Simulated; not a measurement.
Molecular dynamics of CuSi6O12

The input (input.yaml):

```yaml
accuracy: low
crystal:
  lattice:
    - [6.903997, -2.4346, 0.0]
    - [6.903997, 2.4346, 0.0]
    - [-5.505606, 0.0, 6.784189]
  atoms:
    - { symbol: Si, position: [0.04919482, 0.97960056, 0.77182353] }
    - { symbol: Si, position: [0.90931736, 0.03064286, 0.21695357] }
    - { symbol: Si, position: [0.92918876, 0.41474855, 0.17611183] }
    - { symbol: Si, position: [0.59151862, 0.08955106, 0.38273292] }
    - { symbol: Si, position: [0.05237266, 0.59882242, 0.81798421] }
    - { symbol: Si, position: [0.38529638, 0.91460317, 0.60972482] }
    - { symbol: O, position: [0.22852392, 0.3536698, 0.35234426] }
    - { symbol: O, position: [0.66375711, 0.77876163, 0.21850267] }
    - { symbol: O, position: [0.74792396, 0.67430112, 0.64878455] }
    - { symbol: O, position: [0.30628761, 0.23529962, 0.74982834] }
    - { symbol: O, position: [0.99555349, 0.26925661, 0.96350504] }
    - { symbol: O, position: [0.73171322, 0.07785084, 0.60928862] }
    - { symbol: O, position: [0.02806599, 0.70069131, 0.03681178] }
    - { symbol: O, position: [0.24729989, 0.89444874, 0.37876259] }
    - { symbol: O, position: [0.83299574, 0.27333824, 0.16891588] }
    - { symbol: O, position: [0.74034055, 0.16806258, 0.37334316] }
    - { symbol: O, position: [0.17462782, 0.72934465, 0.84190287] }
    - { symbol: O, position: [0.28992995, 0.84414695, 0.68493557] }
    - { symbol: Cu, position: [0.39098555, 0.24034198, 0.054885] }
magnetization:
  spin_polarized: true
basis:
  ecutwfc: 420.0
kpoints:
  mp_grid: { grid: [2, 2, 1] }
hamiltonian:
  xc: pbesol
  pseudopotentials: { kind: paw, paw: { folder: soft_1 } }
scf:
  occupations: { method: fermi_dirac, width: 0.05 }
  lower_state_search: "off"
md:
  timestep: 1
  n_steps: 300
  ensemble: nve
  temperature: 1800.0
  initial_velocities: maxwell_boltzmann
  seed: 661453
```

Launched with:

```bash
$ dft run input.yaml --threads 1 --pin off --max-ram 3072MiB --backend cpu --events-out ev --progress --plain --runs-dir out
```

It starts from a relaxed structure.

Output, in part (step lines):

```
md step     0: t =     0.00 fs  T =  1800.0 K  F+E_penalty+E_count = -17064.18969281 eV  E_kin = 4.188024 eV  conserved = -17060.00166884 eV  (16 SCF iters)
md step     1: t =     1.00 fs  T =  1768.9 K  F+E_penalty+E_count = -17064.11685212 eV  E_kin = 4.115716 eV  conserved = -17060.00113566 eV  (8 SCF iters)
md step     2: t =     2.00 fs  T =  1678.5 K  F+E_penalty+E_count = -17063.90483134 eV  E_kin = 3.905282 eV  conserved = -17059.99954918 eV  (8 SCF iters)
md step     3: t =     3.00 fs  T =  1539.9 K  F+E_penalty+E_count = -17063.57980287 eV  E_kin = 3.582852 eV  conserved = -17059.99695094 eV  (8 SCF iters)
md step     4: t =     4.00 fs  T =  1371.3 K  F+E_penalty+E_count = -17063.18403947 eV  E_kin = 3.190467 eV  conserved = -17059.99357266 eV  (8 SCF iters)
md step     5: t =     5.00 fs  T =  1195.6 K  F+E_penalty+E_count = -17062.77162667 eV  E_kin = 2.781672 eV  conserved = -17059.98995503 eV  (8 SCF iters)
md step     6: t =     6.00 fs  T =  1037.0 K  F+E_penalty+E_count = -17062.39966012 eV  E_kin = 2.412755 eV  conserved = -17059.98690487 eV  (8 SCF iters)
md step     7: t =     7.00 fs  T =   915.7 K  F+E_penalty+E_count = -17062.11581516 eV  E_kin = 2.130599 eV  conserved = -17059.98521663 eV  (8 SCF iters)
[... lines left out ...]
md step   300: t =   300.00 fs  T =  1033.9 K  F+E_penalty+E_count = -17062.39787331 eV  E_kin = 2.405590 eV  conserved = -17059.99228301 eV  (8 SCF iters)
```

The steps, from the saved trajectory:

```json
{"time (fs)": "0", "T (K)": "1800", "potential energy less start (eV)": "0.000", "conserved less start (meV/atom)": "0.00"}
{"time (fs)": "10", "T (K)": "831", "potential energy less start (eV)": "2.268", "conserved less start (meV/atom)": "0.64"}
{"time (fs)": "20", "T (K)": "634", "potential energy less start (eV)": "2.727", "conserved less start (meV/atom)": "0.71"}
{"time (fs)": "30", "T (K)": "757", "potential energy less start (eV)": "2.435", "conserved less start (meV/atom)": "0.49"}
{"time (fs)": "40", "T (K)": "750", "potential energy less start (eV)": "2.454", "conserved less start (meV/atom)": "0.62"}
{"time (fs)": "50", "T (K)": "1103", "potential energy less start (eV)": "1.628", "conserved less start (meV/atom)": "0.35"}
{"time (fs)": "60", "T (K)": "1107", "potential energy less start (eV)": "1.619", "conserved less start (meV/atom)": "0.40"}
{"time (fs)": "70", "T (K)": "1016", "potential energy less start (eV)": "1.834", "conserved less start (meV/atom)": "0.51"}
{"time (fs)": "80", "T (K)": "688", "potential energy less start (eV)": "2.597", "conserved less start (meV/atom)": "0.54"}
{"time (fs)": "90", "T (K)": "874", "potential energy less start (eV)": "2.161", "conserved less start (meV/atom)": "0.40"}
{"time (fs)": "100", "T (K)": "721", "potential energy less start (eV)": "2.524", "conserved less start (meV/atom)": "0.68"}
{"time (fs)": "110", "T (K)": "953", "potential energy less start (eV)": "1.981", "conserved less start (meV/atom)": "0.57"}
{"time (fs)": "120", "T (K)": "868", "potential energy less start (eV)": "2.177", "conserved less start (meV/atom)": "0.48"}
{"time (fs)": "130", "T (K)": "790", "potential energy less start (eV)": "2.361", "conserved less start (meV/atom)": "0.57"}
{"time (fs)": "140", "T (K)": "855", "potential energy less start (eV)": "2.207", "conserved less start (meV/atom)": "0.50"}
{"time (fs)": "150", "T (K)": "825", "potential energy less start (eV)": "2.277", "conserved less start (meV/atom)": "0.49"}
{"time (fs)": "160", "T (K)": "989", "potential energy less start (eV)": "1.895", "conserved less start (meV/atom)": "0.48"}
{"time (fs)": "170", "T (K)": "884", "potential energy less start (eV)": "2.142", "conserved less start (meV/atom)": "0.55"}
{"time (fs)": "180", "T (K)": "935", "potential energy less start (eV)": "2.023", "conserved less start (meV/atom)": "0.50"}
{"time (fs)": "190", "T (K)": "903", "potential energy less start (eV)": "2.098", "conserved less start (meV/atom)": "0.53"}
{"time (fs)": "200", "T (K)": "924", "potential energy less start (eV)": "2.050", "conserved less start (meV/atom)": "0.58"}
{"time (fs)": "210", "T (K)": "744", "potential energy less start (eV)": "2.469", "conserved less start (meV/atom)": "0.61"}
{"time (fs)": "220", "T (K)": "772", "potential energy less start (eV)": "2.401", "conserved less start (meV/atom)": "0.45"}
{"time (fs)": "230", "T (K)": "504", "potential energy less start (eV)": "3.027", "conserved less start (meV/atom)": "0.66"}
{"time (fs)": "240", "T (K)": "957", "potential energy less start (eV)": "1.970", "conserved less start (meV/atom)": "0.43"}
{"time (fs)": "250", "T (K)": "981", "potential energy less start (eV)": "1.917", "conserved less start (meV/atom)": "0.60"}
{"time (fs)": "260", "T (K)": "1002", "potential energy less start (eV)": "1.867", "conserved less start (meV/atom)": "0.55"}
{"time (fs)": "270", "T (K)": "1037", "potential energy less start (eV)": "1.782", "conserved less start (meV/atom)": "0.31"}
{"time (fs)": "280", "T (K)": "763", "potential energy less start (eV)": "2.422", "conserved less start (meV/atom)": "0.51"}
{"time (fs)": "290", "T (K)": "986", "potential energy less start (eV)": "1.904", "conserved less start (meV/atom)": "0.53"}
{"time (fs)": "300", "T (K)": "1034", "potential energy less start (eV)": "1.792", "conserved less start (meV/atom)": "0.49"}
```

The run went to its last step. The conserved energy stayed within 0.87 meV per atom of its start (net change 0.49 meV per atom), so the integration is sound. Over the second half the temperature averaged 0.50 of the 1800 K drawn at the start: a run that starts near a minimum puts about half its kinetic energy into the potential. A run of 0.3 ps of so small a system gives no equilibrium averages. Limits of this set-up: coarse k mesh, PAW files made for another functional, a small cell, in which the defect meets its images, low accuracy level.

Mean squared displacements from the first frame to the last, about the centre of mass: Si 0.01 Å², O 0.04 Å², Cu 0.03 Å².

Last frame:

```xyz
19
Lattice="6.9040 -2.4346 0.0000 6.9040 2.4346 0.0000 -5.5056 0.0000 6.7842" Properties=species:S:1:pos:R:3
Si 2.849 2.322 5.207
Si 5.358 -2.288 1.546
Si 8.232 -1.256 1.130
Si 2.542 -1.083 2.607
Si -0.057 1.361 5.558
Si 5.667 1.250 4.144
O 2.138 0.399 2.233
O 8.714 0.319 1.413
O 6.301 -0.297 4.239
O -0.261 -0.214 5.104
O 3.287 -1.673 6.569
O 2.451 -1.348 4.192
O 4.818 1.831 0.183
O 6.066 1.566 2.635
O 6.585 -1.265 1.208
O 4.095 -1.612 2.449
O 1.561 1.424 5.709
O 4.140 1.475 4.628
Cu 4.007 -0.527 0.451
```

The run took 12 min on 1 thread of Intel(R) Xeon(R) 6975P-C (Granite Rapids) (shared host), peak memory 0.66 GiB.
